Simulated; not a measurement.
# LiMg6Cu: single points about a listed cell

How do energy, forces, pressure and gap of LiMg6Cu change under further strains and shifts? Each case is one self-consistent run.

Method: DFT PBEsol, scalar-relativistic, plane waves, PAW.

1 further run of the same task is left out (it didn't finish).

**1. The starting structure**

Symmetry: Amm2, No. 38, orthorhombic system. Conventional cell: a = 4.887 Å, b = 6.230 Å, c = 10.539 Å, α = 90.00°, β = 90.00°, γ = 90.00°. Li (site symmetry mm2) is surrounded by 10 Mg at 3.00 to 3.07 Å and 2 Cu at 3.11 Å. Mg (site symmetry m) has 8 Mg at 3.03 to 3.13 Å and 2 Li at 3.05 to 3.07 Å and 2 Cu at 3.06 Å as nearest neighbours. Mg (site symmetry m) has 8 Mg at 2.96 to 3.18 Å and 2 Cu at 3.00 Å and 2 Li at 3.03 Å as nearest neighbours. Mg (site symmetry mm2) has 10 Mg at 2.96 to 3.16 Å and 2 Cu at 2.98 Å as nearest neighbours. Around Mg (site symmetry mm2) lie 2 Li at 3.00 Å and 10 Mg at 3.02 to 3.12 Å. Around Cu (site symmetry mm2) lie 10 Mg at 2.98 to 3.06 Å and 2 Li at 3.11 Å.

Coordinates:

```
Li Mg Cu
1.0
     4.88676    0.00000    0.00000
     0.00000    3.11487    5.26930
     0.00000   -3.11487    5.26930
Li Mg Cu
1 6 1
Cartesian
  2.4434 0.0000 3.5119
  2.4434 -1.5641 6.1569
  2.4434 1.5641 6.1569
  0.0000 -1.5900 4.3444
  0.0000 1.5900 4.3444
  0.0000 0.0000 7.0757
  0.0000 0.0000 1.7765
  2.4434 0.0000 8.7878
```

The structure comes from the Materials Project (structure only).

**2. Reference: the cell as listed**

File input.yaml:

```yaml
crystal:
  lattice:
    - [4.886759, 0.0, 0.0]
    - [0.0, 3.114866, 5.269304]
    - [0.0, -3.114866, 5.269304]
  atoms:
    - { symbol: Li, position: [0.5, 0.333237, 0.333237] }
    - { symbol: Mg, position: [0.5, 0.333151, 0.835289] }
    - { symbol: Mg, position: [0.5, 0.835289, 0.333151] }
    - { symbol: Mg, position: [0.0, 0.157017, 0.667463] }
    - { symbol: Mg, position: [0.0, 0.667463, 0.157017] }
    - { symbol: Mg, position: [0.0, 0.671411, 0.671411] }
    - { symbol: Mg, position: [0.0, 0.168567, 0.168567] }
    - { symbol: Cu, position: [0.5, 0.833868, 0.833868] }
basis:
  ecutwfc: 420
kpoints:
  mp_grid: { grid: [8, 8, 8] }
hamiltonian:
  xc: pbesol
scf:
  occupations: { method: gaussian, width: 0.1 }
output:
  forces: true
  stress: true
  eigenvalues: true
  populations: true
  write_density: true
  write_potential: true
  elf: true
  volumetric_format: npy
```

Started as:

```
$ dft run input.yaml --threads 1 --pin off --max-ram 2560MiB --backend cpu --events-out ev --progress --plain --runs-dir out
```

Log, shortened:

```text
Warning: RAYON_NUM_THREADS=1 ignored (pool sized by the plan → 1); use --threads N
[...]
Pseudopotentials: kind: paw
Pseudopotential: Li, paw, valence charge 3, recommended cutoff 420 eV (normal), Li.paw
Pseudopotential: Mg, paw, valence charge 10, recommended cutoff 420 eV (normal), Mg.paw
Pseudopotential: Cu, paw, valence charge 19, recommended cutoff 420 eV (normal), Cu.paw
Functional definition: PBEsol
[...]
Crystal: 8 atoms, lattice volume = 160.414 Å³
Basis set: ecut = 420 eV, 3143 PW (Γ), exchange–correlation on 72×90×90 points (8 copies of the dense FFT grid, shifted against one another)
Bands: 50, of which v1, the nominal top of the filled ones, is band 41 counted from 1 (40 counted from 0)
Symmetry: 4 space group operations
Space group: Amm2 (ITA 38), of the structure as read, at distance tolerance 5.4e-5 Å
k-points: 105 of 512 (time reversal used)
[...]
SCF iter   1: F=—  HF=-18263.890862 eV  |F-HF|=—  |Δ(HF+E_count)|=         —  Δρ=6.08e-3  dr2=3.53e-2  ethr=1.77e-3  ⟨swp⟩=10.2  Hψ=22599  notcnv=0  defer=27
[...]
SCF iter   7: F=-18263.880180 eV  HF=-18263.880180 eV  |F-HF|=3.53e-8  |Δ(HF+E_count)|=   1.51e-7  Δρ=5.76e-6  dr2=6.94e-8  ethr=1.22e-10  ⟨swp⟩=13.1  Hψ=38312  notcnv=0
[...]
SCF converged after 7 iterations
Free energy (F): -18263.880180 eV
[...]
E sigma→0 (E₀):  -18263.874074 eV
Entropy (-TS):   -0.012211 eV (-1.526 meV/atom)
Fermi energy:    6.138695 eV
[...]
--- Forces (eV/Å), atoms counted from 1 ---
  atom   1  Li     0.00000000     0.00000000     0.02618510
  atom   2  Mg     0.00000000    -0.00649369     0.02978234
  atom   3  Mg     0.00000000     0.00649369     0.02978234
  atom   4  Mg     0.00000000    -0.06341892    -0.06303056
  atom   5  Mg     0.00000000     0.06341892    -0.06303056
  atom   6  Mg     0.00000000     0.00000000     0.04688496
  atom   7  Mg     0.00000000     0.00000000    -0.00738220
  atom   8  Cu     0.00000000    -0.00000000     0.00078174
[...]
--- Stress (GPa, compression-positive) ---
       -1.033484      -0.000000      -0.000000
       -0.000000      -0.252632      -0.000000
       -0.000000      -0.000000      -0.253084
  P = ⅓ Tr σ = -0.5131 GPa (-5.131 kbar)
--- Band table (eV; the first three rows and the last of 105) ---
[...]
--- Löwdin populations: 8 sites ---
  site symbol       q [e]
     0     Li      3.0941
     1     Mg      9.3630
     2     Mg      9.3630
     3     Mg      9.3595
     4     Mg      9.3595
     5     Mg      9.3941
     6     Mg      9.4272
     7     Cu     19.3023
  spilling = 0.040697 (of n_electrons = 82.000000)
```

Run time: 97 s. Hardware: 1 thread of AMD EPYC 7R43 (Zen 3), shared host; peak memory 0.79 GiB.

Site by site:

| atom | Löwdin electrons |
| --- | --- |
| Li1 | 3.09 |
| Mg2 | 9.36 |
| Mg3 | 9.36 |
| Mg4 | 9.36 |
| Mg5 | 9.36 |
| Mg6 | 9.39 |
| Mg7 | 9.43 |
| Cu8 | 19.30 |

The Löwdin counts miss 3.34 of the 82 electrons, which the atomic orbitals do not span, so they are no charges.

The maps below are laid out on this run's own conventional cell (a, b, c = 4.887, 6.230, 10.539 Å).

Density in a lattice plane of the grid's cell (edges 6.23 and 10.54 Å, at 0.500 of the third edge), which holds Li and Mg and Cu.

Ten even steps from ' ' (0.06 e/Å³) to '@' (50.58 e/Å³):
```
                            
                            
@@::          ..          ::
==..                      ..
                            
                            
                            
      ----          ----    
      ....          ....    
                            
                            
                            
..          ::@@::          
            ..==..          
                            
                            
                            
      ----          ----    
      ....          ....    
                            
```
Columns run along the first of these edges and rows up along the second, over one cell in 14 and 20 even steps from the bottom left corner. Atoms in the plane (fractional): Li at (0.00, 0.33), Li at (0.50, 0.83), Mg at (0.25, 0.08), Mg at (0.75, 0.58), Mg at (0.25, 0.58), Mg at (0.75, 0.08), Cu at (0.00, 0.83), Cu at (0.50, 0.33).

ELF in the same plane.

Ten even steps from ' ' (0.02) to '@' (0.96):
```
::::--======--::--======--::
::....--==::      ::==--....
%%==..::--  **@@**  --::..==
**::..::::  --@@--  ::::..::
....::----::      ::----::..
------::::==++**++==::::----
++--  ....  ==##==  ....  --
++..::----::..**..::----::..
++::..--==....==....==--..::
++==..    ..------..    ..==
::--======--::::::--======--
    ::==--....::....--==::  
@@**  --::..==%%==..::--  **
@@--  ::::..::**::..::::  --
    ::----::......::----::  
**++==::::----------::::==++
##==  ....  --++--  ....  ==
**..::----::..++..::----::..
==....==--..::++::..--==....
----..    ..==++==..    ..--
```
Columns run along the first of these edges and rows up along the second, over one cell in 14 and 20 even steps from the bottom left corner. Atoms in the plane (fractional): Li at (0.00, 0.33), Li at (0.50, 0.83), Mg at (0.25, 0.08), Mg at (0.75, 0.58), Mg at (0.25, 0.58), Mg at (0.75, 0.08), Cu at (0.00, 0.83), Cu at (0.50, 0.33).

Both are smooth fields of the valence electrons: close to the nuclei they are not physical.

Outside the cores ELF peaks at 0.80 between the atoms, 1.7 Å from Mg.

**3. A change within the space group**

What differs from the listed cell: strain xx, yy, zz, yz, xz, xy = -1.7, +6.2, +8.5, +0.0, +0.0, +0.0 %; atoms moved by 0.15 Å root mean square, at most 0.22 Å.

File input.yaml:

```yaml
crystal:
  lattice:
    - [4.8041727729, 0.0, 0.0]
    - [0.0, 3.3065548536, 5.7154032766]
    - [0.0, -3.3065548536, 5.7154032766]
  atoms:
    - { symbol: Li, position: [0.5, 0.3522834896, 0.3522834896] }
    - { symbol: Mg, position: [0.5, 0.3041086013, 0.8563979861] }
    - { symbol: Mg, position: [0.5, 0.8563979861, 0.3041086013] }
    - { symbol: Mg, position: [0.0, 0.1598179452, 0.6564908636] }
    - { symbol: Mg, position: [0.0, 0.6564908636, 0.1598179452] }
    - { symbol: Mg, position: [0.0, 0.6922606799, 0.6922606799] }
    - { symbol: Mg, position: [0.0, 0.1578478848, 0.1578478848] }
    - { symbol: Cu, position: [0.5, 0.8207955494, 0.8207955494] }
basis:
  ecutwfc: 420
kpoints:
  mp_grid: { grid: [8, 8, 8] }
hamiltonian:
  xc: pbesol
scf:
  occupations: { method: gaussian, width: 0.1 }
output:
  forces: true
  stress: true
  eigenvalues: true
  populations: true
```

Started as:

```
$ dft run input.yaml --threads 1 --pin off --max-ram 2560MiB --backend cpu --events-out ev --progress --plain --runs-dir out
```

Log, shortened:

```text
Warning: RAYON_NUM_THREADS=1 ignored (pool sized by the plan → 1); use --threads N
[...]
Pseudopotentials: kind: paw
Pseudopotential: Li, paw, valence charge 3, recommended cutoff 420 eV (normal), Li.paw
Pseudopotential: Mg, paw, valence charge 10, recommended cutoff 420 eV (normal), Mg.paw
Pseudopotential: Cu, paw, valence charge 19, recommended cutoff 420 eV (normal), Cu.paw
Functional definition: PBEsol
[...]
Crystal: 8 atoms, lattice volume = 181.581 Å³
Basis set: ecut = 420 eV, 3533 PW (Γ), exchange–correlation on 72×90×90 points (8 copies of the dense FFT grid, shifted against one another)
Bands: 50, of which v1, the nominal top of the filled ones, is band 41 counted from 1 (40 counted from 0)
Symmetry: 4 space group operations
Space group: Amm2 (ITA 38), of the structure as read, at distance tolerance 5.7e-5 Å
k-points: 105 of 512 (time reversal used)
[...]
  atom   1  Li     0.00000000    -0.00000000    -0.38052745
  atom   2  Mg    -0.00000000     0.62387517     0.06152550
  atom   3  Mg     0.00000000    -0.62387517     0.06152550
  atom   4  Mg    -0.00000000    -0.21561381     0.06548674
  atom   5  Mg    -0.00000000     0.21561381     0.06548674
  atom   6  Mg     0.00000000    -0.00000000    -0.51738217
  atom   7  Mg    -0.00000000     0.00000000     0.41049180
  atom   8  Cu     0.00000000    -0.00000000     0.23335371
[...]
--- Stress (GPa, compression-positive) ---
       -1.327857       0.000000       0.000000
        0.000000      -3.755914      -0.000000
        0.000000      -0.000000      -4.628304
  P = ⅓ Tr σ = -3.2374 GPa (-32.374 kbar)
--- Band table (eV; the first three rows and the last of 105) ---
[...]
--- Löwdin populations: 8 sites ---
  site symbol       q [e]
     0     Li      3.0903
     1     Mg      9.3931
     2     Mg      9.3931
     3     Mg      9.3661
     4     Mg      9.3661
     5     Mg      9.3869
     6     Mg      9.4368
     7     Cu     19.3190
  spilling = 0.039616 (of n_electrons = 82.000000)
```

Run time: 90 s. Hardware: 1 thread of AMD EPYC 7R43 (Zen 3), shared host; peak memory 0.86 GiB.

Per atom:

```csv
atom,Löwdin electrons
Li1,3.09
Mg2,9.39
Mg3,9.39
Mg4,9.37
Mg5,9.37
Mg6,9.39
Mg7,9.44
Cu8,19.32
```

The Löwdin counts miss 3.25 of the 82 electrons, which the atomic orbitals do not span, so they are no charges.

**4. A distortion that keeps the symmetry**

The change: strain xx, yy, zz, yz, xz, xy = +3.8, +2.6, +1.9, +0.0, +0.0, +0.0 %; atoms moved by 0.06 Å root mean square, at most 0.11 Å.

File input.yaml:

```yaml
crystal:
  lattice:
    - [5.0709409467, 0.0, 0.0]
    - [0.0, 3.1955721781, 5.3718446558]
    - [0.0, -3.1955721781, 5.3718446558]
  atoms:
    - { symbol: Li, position: [0.5, 0.3440345145, 0.3440345145] }
    - { symbol: Mg, position: [0.5, 0.329304877, 0.8419004728] }
    - { symbol: Mg, position: [0.5, 0.8419004728, 0.329304877] }
    - { symbol: Mg, position: [0.0, 0.1557740763, 0.6672203759] }
    - { symbol: Mg, position: [0.0, 0.6672203759, 0.1557740763] }
    - { symbol: Mg, position: [0.0, 0.6638154005, 0.6638154005] }
    - { symbol: Mg, position: [0.0, 0.1713651019, 0.1713651019] }
    - { symbol: Cu, position: [0.5, 0.826588181, 0.826588181] }
basis:
  ecutwfc: 420
kpoints:
  mp_grid: { grid: [8, 8, 8] }
hamiltonian:
  xc: pbesol
scf:
  occupations: { method: gaussian, width: 0.1 }
output:
  forces: true
  stress: true
  eigenvalues: true
```

Started as:

```
$ dft run input.yaml --threads 1 --pin off --max-ram 2560MiB --backend cpu --events-out ev --progress --plain --runs-dir out
```

Log, shortened:

```text
Warning: RAYON_NUM_THREADS=1 ignored (pool sized by the plan → 1); use --threads N
[...]
Pseudopotentials: kind: paw
Pseudopotential: Li, paw, valence charge 3, recommended cutoff 420 eV (normal), Li.paw
Pseudopotential: Mg, paw, valence charge 10, recommended cutoff 420 eV (normal), Mg.paw
Pseudopotential: Cu, paw, valence charge 19, recommended cutoff 420 eV (normal), Cu.paw
Functional definition: PBEsol
[...]
Crystal: 8 atoms, lattice volume = 174.097 Å³
Basis set: ecut = 420 eV, 3431 PW (Γ), exchange–correlation on 72×90×90 points (8 copies of the dense FFT grid, shifted against one another)
Bands: 50, of which v1, the nominal top of the filled ones, is band 41 counted from 1 (40 counted from 0)
Symmetry: 4 space group operations
Space group: Amm2 (ITA 38), of the structure as read, at distance tolerance 5.6e-5 Å
k-points: 105 of 512 (time reversal used)
[...]
SCF converged after 7 iterations
Free energy (F): -18263.681876 eV
[...]
E sigma→0 (E₀):  -18263.675088 eV
Entropy (-TS):   -0.013576 eV (-1.697 meV/atom)
Fermi energy:    5.475618 eV
[...]
--- Forces (eV/Å), atoms counted from 1 ---
  atom   1  Li     0.00000000     0.00000000    -0.16352950
  atom   2  Mg     0.00000000     0.06361922     0.07684531
  atom   3  Mg     0.00000000    -0.06361922     0.07684531
  atom   4  Mg     0.00000000    -0.16425213    -0.07203685
  atom   5  Mg     0.00000000     0.16425213    -0.07203685
  atom   6  Mg     0.00000000     0.00000000     0.19979636
  atom   7  Mg     0.00000000     0.00000000    -0.10240322
  atom   8  Cu     0.00000000     0.00000000     0.05646737
[...]
--- Stress (GPa, compression-positive) ---
       -4.115446       0.000000       0.000000
        0.000000      -2.559979       0.000000
        0.000000       0.000000      -2.746572
  P = ⅓ Tr σ = -3.1407 GPa (-31.407 kbar)
--- Band table (eV; the first three rows and the last of 105) ---
[...]
```

Wall time 60 s (1 thread of AMD EPYC 7R43 (Zen 3), shared host); peak memory 0.86 GiB.

**5. Variant: dispersion d4**

input.yaml: that of step 4 with these lines changed.

```diff
@@ -20,2 +20,3 @@
   xc: pbesol
+  dispersion: d4
 scf:
@@ -24,3 +25,3 @@
   forces: true
+  eigenvalues: true
   stress: true
-  eigenvalues: true
```

Started as:

```
$ dft run input.yaml --threads 1 --pin off --max-ram 2560MiB --backend cpu --events-out ev --progress --plain --runs-dir out
```

Log, shortened:

```text
Warning: RAYON_NUM_THREADS=1 ignored (pool sized by the plan → 1); use --threads N
[...]
Pseudopotentials: kind: paw
Pseudopotential: Li, paw, valence charge 3, recommended cutoff 420 eV (normal), Li.paw
Pseudopotential: Mg, paw, valence charge 10, recommended cutoff 420 eV (normal), Mg.paw
Pseudopotential: Cu, paw, valence charge 19, recommended cutoff 420 eV (normal), Cu.paw
Functional definition: PBEsol
[...]
Crystal: 8 atoms, lattice volume = 174.097 Å³
Basis set: ecut = 420 eV, 3431 PW (Γ), exchange–correlation on 72×90×90 points (8 copies of the dense FFT grid, shifted against one another)
Bands: 50, of which v1, the nominal top of the filled ones, is band 41 counted from 1 (40 counted from 0)
Symmetry: 4 space group operations
Space group: Amm2 (ITA 38), of the structure as read, at distance tolerance 5.6e-5 Å
k-points: 105 of 512 (time reversal used)
[...]
SCF iter   1: F=—  HF=-18264.291260 eV  |F-HF|=—  |Δ(HF+E_count)|=         —  Δρ=5.87e-3  dr2=3.60e-2  ethr=1.77e-3  ⟨swp⟩=10.3  Hψ=22843  notcnv=0  defer=16
[...]
WARN: dispersion: an atom stands within reach of a switch of its C6 between two reference coordination numbers of its element: through that C6 alone, e_disp changes by 0.025 eV or more while the distances to its neighbours run over a stretch of 0.05 Å that contains this geometry (sites [...]
SCF converged after 7 iterations
Free energy (F): -18264.281062 eV
[...]
E sigma→0 (E₀):  -18264.274273 eV
Entropy (-TS):   -0.013576 eV (-1.697 meV/atom)
Fermi energy:    5.475618 eV
[...]
--- Forces (eV/Å), atoms counted from 1 ---
  atom   1  Li     0.00000000     0.00000000    -0.16365106
  atom   2  Mg     0.00000000     0.05022988     0.07047543
  atom   3  Mg     0.00000000    -0.05022988     0.07047543
  atom   4  Mg     0.00000000    -0.16229983    -0.07359562
  atom   5  Mg     0.00000000     0.16229983    -0.07359562
  atom   6  Mg     0.00000000     0.00000000     0.19770410
  atom   7  Mg     0.00000000     0.00000000    -0.10071570
  atom   8  Cu     0.00000000     0.00000000     0.07285098
[...]
--- Stress (GPa, compression-positive) ---
       -4.515798       0.000000       0.000000
        0.000000      -2.956651       0.000000
        0.000000       0.000000      -3.156729
  P = ⅓ Tr σ = -3.5431 GPa (-35.431 kbar)
--- Band table (eV; the first three rows and the last of 105) ---
[...]
```

Wall time 57 s (1 thread of AMD EPYC 7R43 (Zen 3), shared host); peak memory 0.86 GiB.

| run | ending | energy change | pressure (GPa) | gap (eV) | force (eV/Å) | cycles | time |
| --- | --- | --- | --- | --- | --- | --- | --- |
| step 4 | converged | 0 | -3.1 | 0.00 | 0.20 | 7 | 60 s |
| variant | converged | -74.9 meV/atom (offset of the dispersion model) | -3.5 | 0.00 | 0.20 | 7 | 57 s |

Changing the dispersion term moves the energy by -74.9 meV/atom, and the pressure goes from -3.1 to -3.5 GPa. The dispersion term adds attraction between atoms and pulls the pressure down.

**6. All points side by side**

| step | case | energy (meV/atom) | pressure (GPa) | largest force (eV/Å) | gap on the mesh (eV) |
| --- | --- | --- | --- | --- | --- |
|  | listed cell | 0 | -0.5 | 0.09 | 0.00 |
| 3 | a change within the space group | +82.0 | -3.2 | 0.63 | 0.00 |
| 4 | a distortion that keeps the symmetry | +24.9 | -3.1 | 0.20 | 0.00 |

Energies are counted from the listed cell, with the smearing taken to zero. A gap of 0.00 means none on the mesh at this level.

At the listed geometry the pressure is -0.5 GPa and the largest force 0.09 eV/Å: not this functional's equilibrium. The comparable points lie above the listed cell. The costliest is step 3, at 82 meV/atom. Among the distorted cells of the listed formula and level the largest force, 0.63 eV/Å, comes in step 3, shared by 2 atoms. The distorted cells of the listed formula and level show no gap on the mesh.
